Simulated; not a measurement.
# AlN with one N vacancy: a line through a two-coordinate scan

Aim: follow the energy of AlN with one N vacancy (15 atoms in the cell, cell charge +3) along one coordinate, path of N9 from its site (0) to the vacancy (1), 2.878 Å, with the other held at shift of N9 across the path, along [0 0 1] = −0.500 Å.

Program: an electronic-structure code. Level of theory: DFT PBE, scalar-relativistic, plane waves, PAW. These are calculated values, not measurements.

3 further runs of the same task are left out: 3 set aside as unsound or not needed.

**1. The starting structure**

The structure is cubic, space group Fm-3m (No. 225). The conventional cell has a = 4.071 Å, b = 4.071 Å, c = 4.071 Å, α = 90.00°, β = 90.00°, γ = 90.00°. Al (site symmetry m-3m) has 6 N at 2.04 Å as nearest neighbours. N (site symmetry m-3m) has 6 Al at 2.04 Å as nearest neighbours.

Coordinates:

```
CELL_PARAMETERS angstrom
0.00000 2.03526 2.03526
2.03526 0.00000 2.03526
2.03526 2.03526 0.00000
ATOMIC_POSITIONS crystal
Al 0.50000 0.50000 0.50000
N 0.00000 0.00000 0.00000
```

It goes back to an entry of the Materials Project, which need not be the stable form.

It is the result of an earlier relaxation at this level (volume 8.43 Å³/atom; gap on the mesh: 4.44 eV).

**2. What is varied**

Atoms count from 1 in the order of the input.

An atom moved over a plane that holds its own site and a neighbouring vacancy.

- path of N9 from its site (0) to the vacancy (1), 2.878 Å: 11 values from −0.125 to 1.125
- shift of N9 across the path, along [0 0 1]: 9 values from −0.500 to 0.500 Å

Nothing else is relaxed (all other atoms held at the sites of the perfect crystal). Points are written as (first, second).

**3. Grid point (−0.125, −0.500 Å)**

Input file input.yaml:

```yaml
crystal:
  lattice:
    - [0.0, 4.0705261175, -4.0705261175]
    - [4.0705261175, 4.0705261175, 0.0]
    - [4.0705261175, 0.0, -4.0705261175]
  atoms:
    - { symbol: Al, position: [0.25, 0.75, 0.25] }
    - { symbol: Al, position: [0.25, 0.25, 0.25] }
    - { symbol: Al, position: [0.75, 0.75, 0.25] }
    - { symbol: Al, position: [0.75, 0.25, 0.25] }
    - { symbol: Al, position: [0.25, 0.75, 0.75] }
    - { symbol: Al, position: [0.25, 0.25, 0.75] }
    - { symbol: Al, position: [0.75, 0.75, 0.75] }
    - { symbol: Al, position: [0.75, 0.25, 0.75] }
    - { symbol: "N", position: [0.5614171222, 0.0010828778, 0.0614171222] }
    - { symbol: "N", position: [1.0, 0.5, 0.0] }
    - { symbol: "N", position: [1.0, 0.0, 0.0] }
    - { symbol: "N", position: [0.5, 0.5, 0.5] }
    - { symbol: "N", position: [0.5, 0.0, 0.5] }
    - { symbol: "N", position: [1.0, 0.5, 0.5] }
    - { symbol: "N", position: [1.0, 0.0, 0.5] }
total_charge: 3
basis:
  ecutwfc: 420
kpoints:
  mp_grid: { grid: [4, 4, 4] }
hamiltonian:
  xc: pbe
scf:
  occupations: { method: gaussian, width: 0.05 }
output:
  forces: true
  stress: true
  eigenvalues: true
  write_density: true
  write_potential: true
  elf: true
  volumetric_format: npy
```

On the command line:

```bash
$ dft run input.yaml --threads 4 --pin off --max-ram 8192MiB --backend cpu --events-out ev --progress --plain --runs-dir out
```

What it wrote:

```text
Warning: RAYON_NUM_THREADS=4 ignored (pool sized by the plan → 4); use --threads N
Engine: dft, x86_64-unknown-linux-gnu
Pseudopotentials: kind: paw
Pseudopotential: Al, paw, valence charge 3, recommended cutoff 420 eV (normal), Al.paw
Pseudopotential: N, paw, valence charge 5, recommended cutoff 420 eV (normal), N.paw
Functional definition: PBE
  parameter kappa = 0.804
  parameter beta = 0.06672455060314922
  exchange = pbe_x(kappa = kappa, mu = beta*pi^2/3)
  correlation = pbe_c(beta = beta)
Crystal: 15 atoms, lattice volume = 134.891 Å³
Basis set: ecut = 420 eV, 2685 PW (Γ), exchange–correlation on 80×80×80 points (8 copies of the dense FFT grid, shifted against one another)
Bands: 43, of which v1, the nominal top of the filled ones, is band 28 counted from 1 (27 counted from 0)
Symmetry: 2 space group operations
Space group: Cm (ITA 8), of the structure as read, at distance tolerance 5.1e-5 Å
k-points: 24 of 64 (time reversal used)
Non-local potential: Al, projectors of the file, l = 0: 2, l = 1: 2, l = 2: 1
Non-local potential: N, projectors of the file, l = 0: 2, l = 1: 2, l = 2: 1
PAW form: soft (Blöchl's): semilocal exchange-correlation on the pseudo side does not see the compensation charge
PAW one-centre angular grid: Al, 110 points (default); XC on 64 Gauss nodes
PAW one-centre angular grid: N, 110 points (default); XC on 64 Gauss nodes
Initial density: superposition of atomic densities (neutral atoms scaled as one to the charged cell's electrons: chi_scale 0, normalization atom), corrected by the library's trained network
Initial wavefunctions: pseudopotential atomic-orbital guess
Functional: x = pbe(κ = 0.804, μ = 0.2195149727645171), c = pbe(β = 0.06672455060314922)
SCF iter   1: F=—  HF=-7037.422492 eV  |F-HF|=—  |Δ(HF+E_count)|=         —  Δρ=8.57e-2  dr2=1.88e1  ethr=1.77e-3  ⟨swp⟩=7.7  Hψ=5439  notcnv=0  defer=123
preconditioner: auto → Resta (q_TF=auto, 2.356 Å⁻¹)  ε∞=4.1  [insulator: Δε(μ)=0.146 eV  Ē_g=13.647 eV  σ=0.050 eV  W_gap=0.95  n_scr=26 (ndim 8)  ℏωp=23.9 eV  f_vac=0.000  D(μ)=0.19/eV (n_scr^D=0)  ε∞_Penn≈4.1]
SCF iter   2: F=—  HF=-7032.992519 eV  |F-HF|=—  |Δ(HF+E_count)|=    4.43e0  Δρ=2.49e-2  dr2=2.41e0  ethr=1.77e-3  ⟨swp⟩=3.2  Hψ=2126  notcnv=0  defer=235
preconditioner: auto → Kerker (q_TF=auto, 2.356 Å⁻¹)  [metal: Δε(μ)=0.013 eV  Ē_g=13.058 eV  σ=0.050 eV  W_gap=0.14  n_scr=26 (ndim 8)  ℏωp=23.9 eV  f_vac=0.000  D(μ)=5.84/eV (n_scr^D=58)]
SCF iter   3: F=—  HF=-7032.480414 eV  |F-HF|=—  |Δ(HF+E_count)|=   5.12e-1  Δρ=9.30e-3  dr2=1.32e-1  ethr=1.77e-3  ⟨swp⟩=3.0  Hψ=1536  notcnv=0  defer=236
SCF iter   4: F=—  HF=-7032.461139 eV  |F-HF|=—  |Δ(HF+E_count)|=   1.93e-2  Δρ=3.54e-3  dr2=5.17e-2  ethr=2.36e-4  ⟨swp⟩=2.9  Hψ=1764  notcnv=0  defer=232
SCF iter   5: F=—  HF=-7032.452093 eV  |F-HF|=—  |Δ(HF+E_count)|=   9.05e-3  Δρ=8.87e-4  dr2=3.26e-3  ethr=9.24e-5  ⟨swp⟩=1.1  Hψ=802  notcnv=0  defer=232
SCF iter   6: F=—  HF=-7032.451250 eV  |F-HF|=—  |Δ(HF+E_count)|=   8.43e-4  Δρ=3.01e-4  dr2=2.54e-4  ethr=5.82e-6  ⟨swp⟩=2.2  Hψ=1247  notcnv=0  defer=232
SCF iter   7: F=—  HF=-7032.451194 eV  |F-HF|=—  |Δ(HF+E_count)|=   5.63e-5  Δρ=1.01e-4  dr2=3.54e-5  ethr=4.53e-7  ⟨swp⟩=2.2  Hψ=1344  notcnv=0  defer=232
SCF iter   8: F=—  HF=-7032.451319 eV  |F-HF|=—  |Δ(HF+E_count)|=   1.25e-4  Δρ=2.55e-5  dr2=2.56e-6  ethr=6.32e-8  ⟨swp⟩=1.0  Hψ=914  notcnv=0  defer=232
SCF iter   9: F=-7032.451319 eV  HF=-7032.451319 eV  |F-HF|=5.67e-8  |Δ(HF+E_count)|=   4.11e-7  Δρ=4.34e-6  dr2=7.26e-8  ethr=1.79e-10  ⟨swp⟩=19.3  Hψ=9097  notcnv=0
SCF 1 converged in 9 iterations: F = -7032.451319 eV  dr2 = 7.26e-8
SCF converged after 9 iterations
Free energy (F): -7032.451319 eV
Harris-Foulkes:  -7032.451319 eV  (|F-HF|=5.67e-8)
Internal energy: -7032.440058 eV  (E = F + TS)
E sigma→0 (E₀):  -7032.445688 eV
Entropy (-TS):   -0.011261 eV (-0.751 meV/atom)
Fermi energy:    9.875470 eV
--- Per-component energies (eV) ---
  E_band       = 221.830025
  E_kinetic    = 1103.263260
  E_local      = -1411.668241  (includes V_loc(G=0)·N_el)
  E_nonlocal   = 385.137241
  E_hartree    = 528.694483
  E_xc         = -727.471538
  E_vxc        = -753.226939  (∫ρ·V_xc dr)
  E_paw        = -4626.007469  (= ΣΔE_a)
  E_vpaw       = -159.068480  (= ΣTr[D̂ρ^β])
  E_aug_tail   = 0.000652  (compensation charges beyond the density's cutoff)
  E_ewald      = -2284.388446
  E_smearing   = -0.011261  (= −TS)
  E_closure    = -0.000000  (closes the sum)
  E_deformation_potential = 61.392429  (in the stress; not in F)
  Σ components = -7032.451319   (vs F -7032.451319, Δ=0.00e0)
--- Forces (eV/Å), atoms counted from 1 ---
  atom   1  Al     2.51606561    -0.53244546    -0.30289696
  atom   2  Al     1.30012737    -2.49561355     0.09177252
  atom   3  Al    -1.40164013    -1.40164013    -9.30134985
  atom   4  Al     0.04080464     0.04080464    -2.53741318
  atom   5  Al     0.09639948     0.09639948     2.47716010
  atom   6  Al     0.11097612     0.11097612     1.13198013
  atom   7  Al    -0.53244546     2.51606561    -0.30289696
  atom   8  Al    -2.49561355     1.30012737     0.09177252
  atom   9  N     -0.57898788    -0.57898788    12.73817939
  atom  10  N     -0.59938112     0.02845343    -0.33835994
  atom  11  N     -0.09502287     1.69416942    -1.73095019
  atom  12  N      0.02845343    -0.59938112    -0.33835994
  atom  13  N      1.69416942    -0.09502287    -1.73095019
  atom  14  N     -0.03118675    -0.03118675     0.00268266
  atom  15  N     -0.05270473    -0.05270473     0.04962869
  max |Σ_I F_I| component: 1.36e-5 eV/Å
--- Stress (GPa, compression-positive) ---
       30.010368       0.513727       2.425212
        0.513727      30.010368       2.425212
        2.425217       2.425217      44.401651
  P = ⅓ Tr σ = 34.8075 GPa (348.075 kbar)
--- Band table (eV; the first three rows and the last of 24) ---
  k-point 0: bands = ["-6.6976", "-4.1869", "-3.8667", "-3.7171", "-3.1429", "-2.9593", "-2.9007", "2.5654", "2.7402", "2.7487", "2.9014", "3.6890", "3.6893", "3.7719", "6.4089", "7.3149", "7.7081", "7.7789", "8.0545", "8.2022", "8.4147", "9.0983", "9.1378", "9.2198", "9.4085", "9.4940", "9.9755", "9.9964", "10.1855", "13.8935", "15.2799", "15.3003", "15.4367", "16.1721", "16.1843", "16.3863", "16.5049", "16.5064", "16.5610", "16.7265", "16.8128", "17.9642", "20.3760"]
  k-point 1: bands = ["-6.4210", "-4.5956", "-3.9630", "-3.6421", "-3.2393", "-3.1684", "-2.9551", "2.7119", "3.0418", "3.2643", "3.4896", "3.7836", "4.1448", "4.4144", "6.4483", "6.7398", "7.0621", "7.5470", "7.8949", "8.1848", "8.3296", "8.4735", "8.6541", "8.8223", "9.0719", "9.2462", "9.5248", "9.8978", "10.0710", "13.9607", "14.4420", "15.3260", "15.4825", "16.0594", "16.3669", "16.8236", "17.2054", "17.3809", "17.7031", "17.9123", "18.0071", "18.5623", "19.6925"]
  k-point 2: bands = ["-5.8141", "-5.4142", "-3.9256", "-3.5201", "-3.4385", "-3.2944", "-3.0394", "2.7486", "3.4169", "3.9268", "4.0938", "4.4862", "4.6710", "5.2787", "5.8663", "6.4909", "6.6801", "6.7464", "6.7842", "7.2029", "8.1575", "8.4688", "8.5256", "8.5491", "8.8026", "9.5527", "9.8335", "9.8576", "9.9261", "12.2324", "14.2830", "15.3568", "15.9146", "16.6846", "17.2727", "17.4698", "17.5051", "17.5530", "17.8509", "18.1400", "19.5297", "19.8569", "20.1380"]
  k-point 23: bands = ["-5.8932", "-5.2807", "-3.8405", "-3.5594", "-3.4816", "-3.2901", "-3.1782", "2.8102", "3.8831", "3.9627", "3.9707", "4.5100", "4.5908", "5.3565", "6.2232", "6.2973", "6.6424", "6.7189", "6.8182", "6.9301", "7.8333", "8.0601", "8.4380", "8.6921", "9.1331", "9.2119", "9.5391", "9.8141", "9.9221", "12.4148", "15.1037", "15.4099", "16.7657", "17.1526", "17.1721", "17.4125", "17.4620", "17.5484", "17.6457", "17.9958", "19.0969", "19.6174", "20.1360"]
```

It took 3.8 s on 4 threads of Intel Xeon 6975P-C (Granite Rapids), shared host; peak memory 0.51 GiB.

The maps below are laid out on this run's own conventional cell (a, b, c = 9.971, 5.757, 5.757 Å).

Density in a lattice plane of the grid's cell (edges 9.97 and 5.76 Å, at 0.000 of the third edge), which holds Al and N.

Ten even steps from '0' (0.05 e/Å³) to '9' (3.56 e/Å³):
```
620000000137620000000137
100000000112100000000112
000000000000000000000000
121100000000121100000000
673100000002673100000002
972000000028972000000027
620000000137620000000137
100000000112100000000112
000000000000000000000000
121100000000121100000000
673100000002673100000002
971000000027971000000027
```
Columns run along the first of these edges and rows up along the second, over one cell in 24 and 12 even steps from the bottom left corner. Atoms in the plane (fractional): Al at (0.25, 0.25), Al at (0.25, 0.75), Al at (0.75, 0.25), Al at (0.75, 0.75), N at (0.00, 0.50), N at (0.00, 0.00), N at (0.50, 0.50), N at (0.50, 1.00).

ELF in the same plane.

Values, 6 rows by 12 columns:
```
0.65 0.12 0.19 0.03 0.24 0.73 0.65 0.12 0.19 0.03 0.23 0.73
0.65 0.76 0.31 0.02 0.11 0.07 0.65 0.76 0.32 0.02 0.11 0.07
0.00 0.78 0.13 0.21 0.12 0.78 0.00 0.78 0.13 0.21 0.12 0.78
0.63 0.12 0.15 0.02 0.33 0.76 0.63 0.12 0.15 0.02 0.32 0.76
0.62 0.76 0.33 0.03 0.19 0.12 0.62 0.76 0.34 0.03 0.19 0.12
0.01 0.76 0.19 0.39 0.19 0.78 0.00 0.76 0.19 0.39 0.19 0.78
```
Columns run along the first of these edges and rows up along the second, over one cell in 12 and 6 even steps from the bottom left corner. Atoms in the plane (fractional): Al at (0.25, 0.25), Al at (0.25, 0.75), Al at (0.75, 0.25), Al at (0.75, 0.75), N at (0.00, 0.50), N at (0.00, 0.00), N at (0.50, 0.50), N at (0.50, 1.00).

Both are smooth fields of the valence electrons: close to the nuclei they are not physical.

The highest ELF values outside the cores: 0.91 on the N–Al line, 0.6 Å from N; 0.85 in the shell around N, 0.7 Å from N; 0.70 between the atoms, 1.7 Å from Al.

**4. The run at (0.000, −0.500 Å)**

input.yaml, as its differences from that of step 3:

```diff
@@ -14,3 +14,3 @@
     - { symbol: Al, position: [0.75, 0.25, 0.75] }
-    - { symbol: "N", position: [0.5614171222, 0.0010828778, 0.0614171222] }
+    - { symbol: "N", position: [0.5614171222, -0.0614171222, 0.0614171222] }
     - { symbol: "N", position: [1.0, 0.5, 0.0] }
@@ -34,5 +34 @@
   eigenvalues: true
-  write_density: true
-  write_potential: true
-  elf: true
-  volumetric_format: npy
```

On the command line:

```bash
$ dft run input.yaml --threads 4 --pin off --max-ram 8192MiB --backend cpu --events-out ev --progress --plain --runs-dir out
```

What it wrote, shortened:

```text
Warning: RAYON_NUM_THREADS=4 ignored (pool sized by the plan → 4); use --threads N
[...]
Pseudopotentials: kind: paw
Pseudopotential: Al, paw, valence charge 3, recommended cutoff 420 eV (normal), Al.paw
Pseudopotential: N, paw, valence charge 5, recommended cutoff 420 eV (normal), N.paw
Functional definition: PBE
[...]
Crystal: 15 atoms, lattice volume = 134.891 Å³
[...]
  atom   5  Al     0.00000000     0.00000000     2.49114901
  atom   6  Al    -0.00000000     0.00000000     0.89332291
  atom   7  Al    -0.07365003     2.45964214    -0.33442882
  atom   8  Al    -2.45964214     0.07365003    -0.33442882
[...]
--- Stress (GPa, compression-positive) ---
       27.022073       0.962567      -0.000000
        0.962567      27.022073      -0.000000
       -0.000000      -0.000000      47.171707
  P = ⅓ Tr σ = 33.7386 GPa (337.386 kbar)
--- Band table (eV; the first three rows and the last of 18) ---
[...]
```

Wall time 2.3 s (4 threads of Intel Xeon 6975P-C (Granite Rapids), shared host); peak memory 0.48 GiB.

(Part 1 of 2 ends here.)
